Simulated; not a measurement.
**SrCr2N2: magnetic order and moments**

This session on SrCr2N2 sets out to make a base run at the listed cell, then find which magnetic order is lowest.

Computed with an electronic-structure code (DFT PBE, scalar-relativistic, plane waves, PAW for the base; runs at other levels say so in their headings and inputs, unless a step's input says otherwise).

## 1. The system as given

The structure is trigonal, space group P-3m1 (No. 164). The conventional cell has a = 3.320 Å, b = 3.320 Å, c = 6.546 Å, α = 90.00°, β = 90.00°, γ = 120.00°. Sr (site symmetry -3m) is surrounded by 6 N at 2.79 Å and 6 Cr at 3.16 Å. Around Cr (site symmetry 3m) lie 4 N at 1.98 to 2.01 Å. N (site symmetry 3m) has 4 Cr at 1.98 to 2.01 Å and 3 Sr at 2.79 Å as nearest neighbours.

Coordinates:

```xyz
5
Lattice="3.3197 0.0000 0.0000 -1.6598 2.8749 0.0000 0.0000 0.0000 6.5463" Properties=species:S:1:pos:R:3 pbc="T T T"
Sr    0.0000    0.0000    3.2731
Cr    1.6598    0.9583    0.7621
Cr    0.0000    1.9166    5.7842
N     1.6598    0.9583    5.2967
N     0.0000    1.9166    1.2496
```

The structure comes from the Materials Project (structure only); it is used as listed.

## 2. A first look at the start

input.yaml reads:

```yaml
crystal:
  lattice:
    - [3.3196892269, 0.0, 0.0]
    - [-1.6598446134, 2.8749352031, 0.0]
    - [0.0, 0.0, 6.5462810131]
  atoms:
    - { symbol: Sr, position: [0.0, 0.0, 0.5] }
    - { symbol: Cr, position: [0.66666667, 0.33333333, 0.116412], spin: 3.0 }
    - { symbol: Cr, position: [0.33333333, 0.66666667, 0.883588], spin: 3.0 }
    - { symbol: "N", position: [0.66666667, 0.33333333, 0.809118] }
    - { symbol: "N", position: [0.33333333, 0.66666667, 0.190882] }
basis:
  ecutwfc: 420
kpoints:
  mp_grid: { grid: [6, 6, 4] }
hamiltonian:
  xc: pbe
scf:
  occupations: { method: gaussian, width: 0.1 }
output:
  forces: true
  stress: true
  eigenvalues: true
  populations: true
magnetization:
  spin_polarized: true
```

Launch:

```sh
> dft run input.yaml --threads 1 --pin off --max-ram 2560MiB --backend cpu --events-out ev --progress --plain --runs-dir out
```

Standard output (excerpt; [...] marks lines left out):

```text
[...]
SCF converged after 13 iterations
Magnetization: 0.7491 μB (24.3745 up, 23.6255 down)
Absolute magnetization: 0.9840 μB (∫|ρ↑−ρ↓|, with the PAW one-centre terms)
Spin contamination: 0.0354 ħ² per cell (⟨S²⟩ above its minimum at these occupations)
Per-site moments (μB) at R_I (Å): [(-0.021839450034377497, 1.1497059813977295), (0.3465057826656511, 0.8157810168039009), (0.346505782665651, 0.815781016803901), (-0.023353973996150613, 0.815781016803901), (-0.02335397399615077, 0.8157810168039009)]
Free energy (F): -11069.629135 eV
[...]
E sigma→0 (E₀):  -11069.620860 eV
Entropy (-TS):   -0.016550 eV (-3.310 meV/atom)
Fermi energy:    14.751447 eV
[...]
--- Forces (eV/Å), atoms counted from 1 ---
  atom   1  Sr     0.00000000     0.00000000     0.00000000
  atom   2  Cr    -0.00000000     0.00000000    -0.25187517
  atom   3  Cr     0.00000000    -0.00000000     0.25187517
  atom   4  N     -0.00000000     0.00000000    -0.04143121
  atom   5  N      0.00000000    -0.00000000     0.04143121
[...]
--- Stress (GPa, compression-positive) ---
       -0.248598      -0.000000       0.000000
        0.000000      -0.248598      -0.000000
        0.000000      -0.000000      -1.159897
  P = ⅓ Tr σ = -0.5524 GPa (-5.524 kbar)
--- Band table (eV; the first three rows and the last of 48) ---
[...]
--- Löwdin populations: 5 sites ---
  site symbol       q [e]    m [muB]
     0     Sr      8.3970    -0.0210
     1     Cr     13.5741     0.4387
     2     Cr     13.5741     0.4387
     3      N      5.8743    -0.0317
     4      N      5.8743    -0.0317
  spilling = 0.014712 (of n_electrons = 48.000000)
```

It took 10 s on 1 thread of Arm Neoverse V1, shared host; peak memory 0.4 GiB.

By site:

| atom | moment in the atom's sphere (μB) | Löwdin electrons |
| --- | --- | --- |
| Sr1 | -0.02 | 8.40 |
| Cr2 | 0.35 | 13.57 |
| Cr3 | 0.35 | 13.57 |
| N4 | -0.02 | 5.87 |
| N5 | -0.02 | 5.87 |

The Löwdin counts miss 0.71 of the 48 electrons, which the atomic orbitals do not span, so they are no charges.

Read-out: pressure -0.6 GPa, largest force 0.25 eV/Å, gap on this mesh none (metal). By this gap the next run takes a mesh of 12×12×6.

## 3. Base run on a denser mesh

Changes to input.yaml since step 2:

```diff
@@ -7,4 +7,4 @@
     - { symbol: Sr, position: [0.0, 0.0, 0.5] }
-    - { symbol: Cr, position: [0.66666667, 0.33333333, 0.116412], spin: 3.0 }
-    - { symbol: Cr, position: [0.33333333, 0.66666667, 0.883588], spin: 3.0 }
+    - { symbol: Cr, position: [0.66666667, 0.33333333, 0.116412], spin: 0.38 }
+    - { symbol: Cr, position: [0.33333333, 0.66666667, 0.883588], spin: 0.38 }
     - { symbol: "N", position: [0.66666667, 0.33333333, 0.809118] }
@@ -14,3 +14,3 @@
 kpoints:
-  mp_grid: { grid: [6, 6, 4] }
+  mp_grid: { grid: [12, 12, 6] }
 hamiltonian:
```

Launch:

```sh
> dft run input.yaml --threads 1 --pin off --max-ram 2560MiB --backend cpu --events-out ev --progress --plain --runs-dir out
```

Standard output (excerpt; [...] marks lines left out):

```text
Warning: RAYON_NUM_THREADS=1 ignored (pool sized by the plan → 1); use --threads N
[...]
Pseudopotentials: kind: paw
Pseudopotential: Sr, paw, valence charge 10, recommended cutoff 420 eV (normal), Sr.paw
Pseudopotential: Cr, paw, valence charge 14, recommended cutoff 420 eV (normal), Cr.paw
Pseudopotential: N, paw, valence charge 5, recommended cutoff 420 eV (normal), N.paw
Functional definition: PBE
[...]
Crystal: 5 atoms, lattice volume = 62.477 Å³
Basis set: ecut = 420 eV, 1257 PW (Γ), exchange–correlation on 48×48×90 points (8 copies of the dense FFT grid, shifted against one another)
Bands: 30, of which v1, the nominal top of the filled ones, is band 24 counted from 1 (23 counted from 0)
Symmetry: 12 space group operations
Space group: P-3m1 (ITA 164), of the structure as read, at distance tolerance 4.0e-5 Å
Magnetic group: BNS 164.85 (UNI 1315), of the structure as read, at distance tolerance 4.0e-5 Å
k-points: 100 of 864
[...]
Starting moments: Σ|m| = 0.76 μB on 2 of 5 sites
[...]
WARN: the starting moments were not kept: the SCF closed with an absolute magnetisation of 5.1e-5 μB, where they sum to 0.76 μB in size (2 sites). That is at most 0.1 of that sum. Measured as dr2_m measures the in/out step, that magnetisation stands 1.0e-9 eV from none, at or under the [...]
Free energy (F): -11069.649186 eV
[...]
E sigma→0 (E₀):  -11069.640719 eV
Entropy (-TS):   -0.016934 eV (-3.387 meV/atom)
Fermi energy:    14.765177 eV
[...]
--- Forces (eV/Å), atoms counted from 1 ---
  atom   1  Sr     0.00000000    -0.00000000     0.00000000
  atom   2  Cr    -0.00000000     0.00000000    -0.04958515
  atom   3  Cr     0.00000000    -0.00000000     0.04958515
  atom   4  N     -0.00000000     0.00000000     0.07745356
  atom   5  N      0.00000000    -0.00000000    -0.07745356
[...]
--- Stress (GPa, compression-positive) ---
       -1.175846      -0.000000       0.000000
       -0.000000      -1.175846      -0.000000
        0.000000      -0.000000      -0.988813
  P = ⅓ Tr σ = -1.1135 GPa (-11.135 kbar)
--- Band table (eV; the first three rows and the last of 200) ---
[...]
--- Löwdin populations: 5 sites ---
  site symbol       q [e]    m [muB]
     0     Sr      8.4001    -0.0000
     1     Cr     13.5812     0.0000
     2     Cr     13.5812     0.0000
     3      N      5.8681    -0.0000
     4      N      5.8681    -0.0000
  spilling = 0.014609 (of n_electrons = 48.000000)
```

It took 94 s on 1 thread of Arm Neoverse V1, shared host; peak memory 0.56 GiB.

By site:

| atom | Löwdin electrons |
| --- | --- |
| Sr1 | 8.40 |
| Cr2 | 13.58 |
| Cr3 | 13.58 |
| N4 | 5.87 |
| N5 | 5.87 |

The Löwdin counts miss 0.70 of the 48 electrons, which the atomic orbitals do not span, so they are no charges.

This run gives -2213.9281 eV/atom at zero smearing, pressure -1.11 GPa, largest force 0.077 eV/Å and no gap on the mesh. The moments have vanished. The log warns that the starting moments were lost.

## 4. Start: no spin polarisation

input.yaml reads:

```yaml
crystal:
  lattice:
    - [3.3196892269, 0.0, 0.0]
    - [-1.6598446134, 2.8749352031, 0.0]
    - [0.0, 0.0, 6.5462810131]
  atoms:
    - { symbol: Sr, position: [0.0, 0.0, 0.5] }
    - { symbol: Cr, position: [0.6666666667, 0.3333333333, 0.116412] }
    - { symbol: Cr, position: [0.3333333333, 0.6666666667, 0.883588] }
    - { symbol: "N", position: [0.6666666667, 0.3333333333, 0.809118] }
    - { symbol: "N", position: [0.3333333333, 0.6666666667, 0.190882] }
basis:
  ecutwfc: 420
kpoints:
  mp_grid: { grid: [12, 12, 6] }
hamiltonian:
  xc: pbe
scf:
  occupations: { method: gaussian, width: 0.1 }
  lower_state_search: "off"
output:
  forces: true
  stress: true
  eigenvalues: true
```

Launch:

```sh
> dft run input.yaml --threads 1 --pin off --max-ram 2560MiB --backend cpu --events-out ev --progress --plain --runs-dir out
```

Standard output (excerpt; [...] marks lines left out):

```text
Warning: RAYON_NUM_THREADS=1 ignored (pool sized by the plan → 1); use --threads N
[...]
[... 5 set-up lines as earlier in the session ...]
[...]
Crystal: 5 atoms, lattice volume = 62.477 Å³
Basis set: ecut = 420 eV, 1257 PW (Γ), exchange–correlation on 48×48×90 points (8 copies of the dense FFT grid, shifted against one another)
Bands: 29, of which v1, the nominal top of the filled ones, is band 24 counted from 1 (23 counted from 0)
[... 2 set-up lines as earlier in the session ...]
k-points: 100 of 864
[...]
SCF iter   1: F=—  HF=-11069.672554 eV  |F-HF|=—  |Δ(HF+E_count)|=         —  Δρ=1.56e-2  dr2=7.68e-2  ethr=1.77e-3  ⟨swp⟩=6.1  Hψ=12968  notcnv=0
[...]
SCF iter   8: F=-11069.649186 eV  HF=-11069.649186 eV  |F-HF|=1.59e-8  |Δ(HF+E_count)|=   5.75e-9  Δρ=8.27e-6  dr2=4.02e-8  ethr=2.08e-10  ⟨swp⟩=7.0  Hψ=12840  notcnv=0
[...]
SCF converged after 8 iterations
Free energy (F): -11069.649186 eV
[...]
E sigma→0 (E₀):  -11069.640719 eV
Entropy (-TS):   -0.016933 eV (-3.387 meV/atom)
Fermi energy:    14.765062 eV
[...]
--- Forces (eV/Å), atoms counted from 1 ---
  atom   1  Sr     0.00000000    -0.00000000     0.00000000
  atom   2  Cr    -0.00000000     0.00000000    -0.04974203
  atom   3  Cr     0.00000000    -0.00000000     0.04974203
  atom   4  N     -0.00000000     0.00000000     0.07736670
  atom   5  N      0.00000000    -0.00000000    -0.07736670
[...]
--- Stress (GPa, compression-positive) ---
       -1.175290      -0.000000       0.000000
        0.000000      -1.175290      -0.000000
        0.000000      -0.000000      -0.988275
  P = ⅓ Tr σ = -1.1130 GPa (-11.130 kbar)
--- Band table (eV; the first three rows and the last of 100) ---
[...]
```

Run time: 9.1 s. Hardware: 1 thread of Arm Neoverse V1, shared host; peak memory 0.42 GiB.

Result: -2213.9281 eV/atom at zero smearing, pressure -1.11 GPa, largest force 0.077 eV/Å and no gap on the mesh.

## 5. Magnetic start: large parallel starting moments

Changes to input.yaml since step 4:

```diff
@@ -7,4 +7,4 @@
     - { symbol: Sr, position: [0.0, 0.0, 0.5] }
-    - { symbol: Cr, position: [0.6666666667, 0.3333333333, 0.116412] }
-    - { symbol: Cr, position: [0.3333333333, 0.6666666667, 0.883588] }
+    - { symbol: Cr, position: [0.6666666667, 0.3333333333, 0.116412], spin: 4.5 }
+    - { symbol: Cr, position: [0.3333333333, 0.6666666667, 0.883588], spin: 4.5 }
     - { symbol: "N", position: [0.6666666667, 0.3333333333, 0.809118] }
@@ -24 +24,4 @@
   eigenvalues: true
+  populations: true
+magnetization:
+  spin_polarized: true
```

Launch:

```sh
> dft run input.yaml --threads 1 --pin off --max-ram 2560MiB --backend cpu --events-out ev --progress --plain --runs-dir out
```

Standard output (excerpt; [...] marks lines left out):

```text
Warning: RAYON_NUM_THREADS=1 ignored (pool sized by the plan → 1); use --threads N
[...]
[... 5 set-up lines as earlier in the session ...]
[...]
Crystal: 5 atoms, lattice volume = 62.477 Å³
Basis set: ecut = 420 eV, 1257 PW (Γ), exchange–correlation on 48×48×90 points (8 copies of the dense FFT grid, shifted against one another)
Bands: 35, of which v1, the nominal top of the filled ones, is band 24 counted from 1 (23 counted from 0)
[... 2 set-up lines as earlier in the session ...]
Magnetic group: BNS 164.85 (UNI 1315), of the structure as read, at distance tolerance 4.0e-5 Å
k-points: 100 of 864
[...]
Starting moments: Σ|m| = 9 μB on 2 of 5 sites
[...]
WARN: the starting moments were not kept: the SCF closed with an absolute magnetisation of 5.0e-5 μB, where they sum to 9 μB in size (2 sites). That is at most 0.1 of that sum. Measured as dr2_m measures the in/out step, that magnetisation stands 8.8e-10 eV from none, at or under the [...]
Free energy (F): -11069.649186 eV
[...]
E sigma→0 (E₀):  -11069.640719 eV
Entropy (-TS):   -0.016934 eV (-3.387 meV/atom)
Fermi energy:    14.765121 eV
[...]
--- Forces (eV/Å), atoms counted from 1 ---
  atom   1  Sr     0.00000000    -0.00000000     0.00000000
  atom   2  Cr    -0.00000000     0.00000000    -0.04972039
  atom   3  Cr     0.00000000    -0.00000000     0.04972039
  atom   4  N     -0.00000000     0.00000000     0.07737844
  atom   5  N      0.00000000    -0.00000000    -0.07737844
[...]
--- Stress (GPa, compression-positive) ---
       -1.175495       0.000000       0.000000
        0.000000      -1.175495      -0.000000
        0.000000      -0.000000      -0.988457
  P = ⅓ Tr σ = -1.1131 GPa (-11.131 kbar)
--- Band table (eV; the first three rows and the last of 200) ---
[...]
--- Löwdin populations: 5 sites ---
  site symbol       q [e]    m [muB]
     0     Sr      8.4001     0.0000
     1     Cr     13.5813    -0.0000
     2     Cr     13.5813    -0.0000
     3      N      5.8680     0.0000
     4      N      5.8680     0.0000
  spilling = 0.014609 (of n_electrons = 48.000000)
```

Wall time 52 s (1 thread of Arm Neoverse V1, shared host); peak memory 0.55 GiB.

This run gives -2213.9281 eV/atom at zero smearing, pressure -1.11 GPa, largest force 0.077 eV/Å and no gap on the mesh. The moments have vanished. The log warns that the starting moments were lost.

## 6. Start: antiferromagnetic in the cell, signs +-

Changes to input.yaml since step 5:

```diff
@@ -7,4 +7,4 @@
     - { symbol: Sr, position: [0.0, 0.0, 0.5] }
-    - { symbol: Cr, position: [0.6666666667, 0.3333333333, 0.116412], spin: 4.5 }
-    - { symbol: Cr, position: [0.3333333333, 0.6666666667, 0.883588], spin: 4.5 }
+    - { symbol: Cr, position: [0.6666666667, 0.3333333333, 0.116412], spin: 3.0 }
+    - { symbol: Cr, position: [0.3333333333, 0.6666666667, 0.883588], spin: -3.0 }
     - { symbol: "N", position: [0.6666666667, 0.3333333333, 0.809118] }
@@ -25,2 +25,6 @@
   populations: true
+  write_density: true
+  write_potential: true
+  elf: true
+  volumetric_format: npy
 magnetization:
```

Launch:

```sh
> dft run input.yaml --threads 1 --pin off --max-ram 2560MiB --backend cpu --events-out ev --progress --plain --runs-dir out
```

Standard output (excerpt; [...] marks lines left out):

```text
Warning: RAYON_NUM_THREADS=1 ignored (pool sized by the plan → 1); use --threads N
[...]
[... 5 set-up lines as earlier in the session ...]
[...]
Crystal: 5 atoms, lattice volume = 62.477 Å³
Basis set: ecut = 420 eV, 1257 PW (Γ), exchange–correlation on 48×48×90 points (8 copies of the dense FFT grid, shifted against one another)
Bands: 33, of which v1, the nominal top of the filled ones, is band 24 counted from 1 (23 counted from 0)
Symmetry: 6 space group operations
Space group: P3m1 (ITA 156), of the structure as read, at distance tolerance 4.0e-5 Å
Magnetic group: BNS 164.87 (UNI 1317), of the structure as read, at distance tolerance 4.0e-5 Å
k-points: 100 of 864 (time reversal used)
[...]
Starting moments: Σ|m| = 6 μB on 2 of 5 sites
[...]
WARN: the starting moments were not kept: the SCF closed with an absolute magnetisation of 5.2e-5 μB, where they sum to 6 μB in size (2 sites). That is at most 0.1 of that sum. Measured as dr2_m measures the in/out step, that magnetisation stands 9.6e-10 eV from none, at or under the [...]
Free energy (F): -11069.649186 eV
[...]
E sigma→0 (E₀):  -11069.640719 eV
Entropy (-TS):   -0.016934 eV (-3.387 meV/atom)
Fermi energy:    14.765116 eV
[...]
--- Forces (eV/Å), atoms counted from 1 ---
  atom   1  Sr     0.00000000    -0.00000000    -0.00003040
  atom   2  Cr    -0.00000000     0.00000000    -0.04971041
  atom   3  Cr     0.00000000    -0.00000000     0.04974963
  atom   4  N     -0.00000000     0.00000000     0.07737072
  atom   5  N      0.00000000    -0.00000000    -0.07738497
[...]
--- Stress (GPa, compression-positive) ---
       -1.175527       0.000000       0.000000
        0.000000      -1.175527      -0.000000
        0.000000      -0.000000      -0.988485
  P = ⅓ Tr σ = -1.1132 GPa (-11.132 kbar)
--- Band table (eV; the first three rows and the last of 200) ---
[...]
--- Löwdin populations: 5 sites ---
  site symbol       q [e]    m [muB]
     0     Sr      8.4001     0.0000
     1     Cr     13.5813     0.0000
     2     Cr     13.5813    -0.0000
     3      N      5.8680     0.0000
     4      N      5.8680    -0.0000
  spilling = 0.014609 (of n_electrons = 48.000000)
```

Wall time 2.1 min (1 thread of Arm Neoverse V1, shared host); peak memory 0.54 GiB.

Site by site:

| atom | Löwdin electrons |
| --- | --- |
| Sr1 | 8.40 |
| Cr2 | 13.58 |
| Cr3 | 13.58 |
| N4 | 5.87 |
| N5 | 5.87 |

The Löwdin counts miss 0.70 of the 48 electrons, which the atomic orbitals do not span, so they are no charges.

Density in a lattice plane of the grid's cell (edges 3.32 and 6.55 Å, at 0.333 of the third edge), which holds Cr and N.

Ten even steps from '0' (0.07 e/Å³) to '9' (18.90 e/Å³):
```
000000000000
000000000000
000000011100
000000011100
000000011100
000000000000
000000000000
000000000000
000000000000
000000000000
000000000000
000000000000
000000000000
000000000000
000000000000
000000012100
000000268620
000000279620
000000134310
000000000000
```
Columns run along the first of these edges and rows up along the second, over one cell in 12 and 20 even steps from the bottom left corner. Atoms in the plane (fractional): Cr at (0.67, 0.12), N at (0.67, 0.81).

ELF in the same plane.

Values, 12 rows by 6 columns:
```
0.15 0.10 0.17 0.58 0.70 0.59
0.23 0.11 0.27 0.77 0.22 0.78
0.36 0.13 0.37 0.81 0.63 0.81
0.13 0.11 0.13 0.51 0.72 0.50
0.22 0.47 0.20 0.07 0.12 0.07
0.46 0.71 0.45 0.08 0.12 0.09
0.22 0.37 0.20 0.18 0.43 0.18
0.13 0.09 0.13 0.34 0.49 0.33
0.36 0.53 0.37 0.17 0.26 0.16
0.24 0.57 0.27 0.50 0.85 0.51
0.15 0.35 0.17 0.58 0.90 0.59
0.27 0.15 0.25 0.17 0.27 0.17
```
Columns run along the first of these edges and rows up along the second, over one cell in 6 and 12 even steps from the bottom left corner. Atoms in the plane (fractional): Cr at (0.67, 0.12), N at (0.67, 0.81).

Both are smooth fields of the valence electrons: close to the nuclei they are not physical.

Maxima of ELF outside the ion cores: 0.84 on the N–Cr line, 0.6 Å from N; 0.58 beside Cr, off the lines to its neighbours, 1.6 Å from Cr.

Read-out: -2213.9281 eV/atom at zero smearing, pressure -1.11 GPa, largest force 0.077 eV/Å and no gap on the mesh. The moments have vanished. The log warns that the starting moments were lost.

## 7. The magnetic starts in order of energy

All runs keep the base geometry. Signs run over the atoms with starting moments. Energies are extrapolated to zero smearing. The moments by site are integrated in spheres around the atoms, sized by the neighbour distance.

| start | ends | energy above the lowest (meV/atom) | site moments (μB) | gap on the mesh (eV) | pressure (GPa) | CPU time |
| --- | --- | --- | --- | --- | --- | --- |
| no spin | non-magnetic (imposed) | 0.00 | none | metal | -1.1 | 9.1 s |
| large parallel starting moments | non-magnetic | 0.00 | none over 0.05 | metal | -1.1 | 53 s |
| antiferromagnetic in the cell, signs +- | non-magnetic | 0.00 | none over 0.05 | metal | -1.1 | 2.1 min |

## 8. Magnetic start with r2SCAN: no spin polarisation

input.yaml reads:

```yaml
crystal:
  lattice:
    - [3.3196892269, 0.0, 0.0]
    - [-1.6598446134, 2.8749352031, 0.0]
    - [0.0, 0.0, 6.5462810131]
  atoms:
    - { symbol: Sr, position: [0.0, 0.0, 0.5] }
    - { symbol: Cr, position: [0.6666666667, 0.3333333333, 0.116412] }
    - { symbol: Cr, position: [0.3333333333, 0.6666666667, 0.883588] }
    - { symbol: "N", position: [0.6666666667, 0.3333333333, 0.809118] }
    - { symbol: "N", position: [0.3333333333, 0.6666666667, 0.190882] }
basis:
  ecutwfc: 500
kpoints:
  mp_grid: { grid: [12, 12, 6] }
hamiltonian:
  xc: r2scan
scf:
  occupations: { method: gaussian, width: 0.1 }
  lower_state_search: "off"
output:
  forces: true
  stress: true
  eigenvalues: true
```

Launch:

```sh
> dft run input.yaml --threads 1 --pin off --max-ram 2560MiB --backend cpu --events-out ev --progress --plain --runs-dir out
```

Standard output (excerpt; [...] marks lines left out):

```text
Warning: RAYON_NUM_THREADS=1 ignored (pool sized by the plan → 1); use --threads N
[...]
[... 1 set-up line as earlier in the session ...]
Pseudopotential: Sr, paw, valence charge 10, recommended cutoff 500 eV (meta_gga), Sr.paw
Pseudopotential: Cr, paw, valence charge 14, recommended cutoff 500 eV (meta_gga), Cr.paw
Pseudopotential: N, paw, valence charge 5, recommended cutoff 500 eV (meta_gga), N.paw
Functional definition: r2SCAN
[...]
Crystal: 5 atoms, lattice volume = 62.477 Å³
Basis set: ecut = 500 eV, 1547 PW (Γ), exchange–correlation on 100×100×192 points (64 copies of the dense FFT grid, shifted against one another)
Bands: 29, of which v1, the nominal top of the filled ones, is band 24 counted from 1 (23 counted from 0)
[... 2 set-up lines as earlier in the session ...]
k-points: 100 of 864
[...]
SCF iter  10: F=-11092.021312 eV  HF=-11092.021312 eV  |F-HF|=1.44e-9  |Δ(HF+E_count)|=   2.67e-8  Δρ=3.61e-6  dr2=8.79e-9  dr2_τ=5.82e-10  ethr=2.08e-10  ⟨swp⟩=4.7  Hψ=11972  notcnv=0
[...]
SCF converged after 10 iterations
Free energy (F): -11092.021312 eV
[...]
E sigma→0 (E₀):  -11092.013508 eV
Entropy (-TS):   -0.015608 eV (-3.122 meV/atom)
Fermi energy:    14.872623 eV
[...]
--- Forces (eV/Å), atoms counted from 1 ---
  atom   1  Sr     0.00000000     0.00000000     0.00000000
  atom   2  Cr    -0.00000000     0.00000000    -0.29122686
  atom   3  Cr     0.00000000    -0.00000000     0.29122686
  atom   4  N     -0.00000000     0.00000000     0.17523069
  atom   5  N     -0.00000000    -0.00000000    -0.17523069
[...]
--- Stress (GPa, compression-positive) ---
       -4.317872       0.000000       0.000000
       -0.000000      -4.317872      -0.000000
        0.000000      -0.000000      -4.482750
  P = ⅓ Tr σ = -4.3728 GPa (-43.728 kbar)
--- Band table (eV; the first three rows and the last of 100) ---
[...]
```

It took 28 s on 1 thread of Arm Neoverse V1, shared host; peak memory 0.58 GiB.

Read-out: -2218.4027 eV/atom at zero smearing, pressure -4.37 GPa, largest force 0.291 eV/Å and no gap on the mesh.

(Continued in part 2 of 2.)
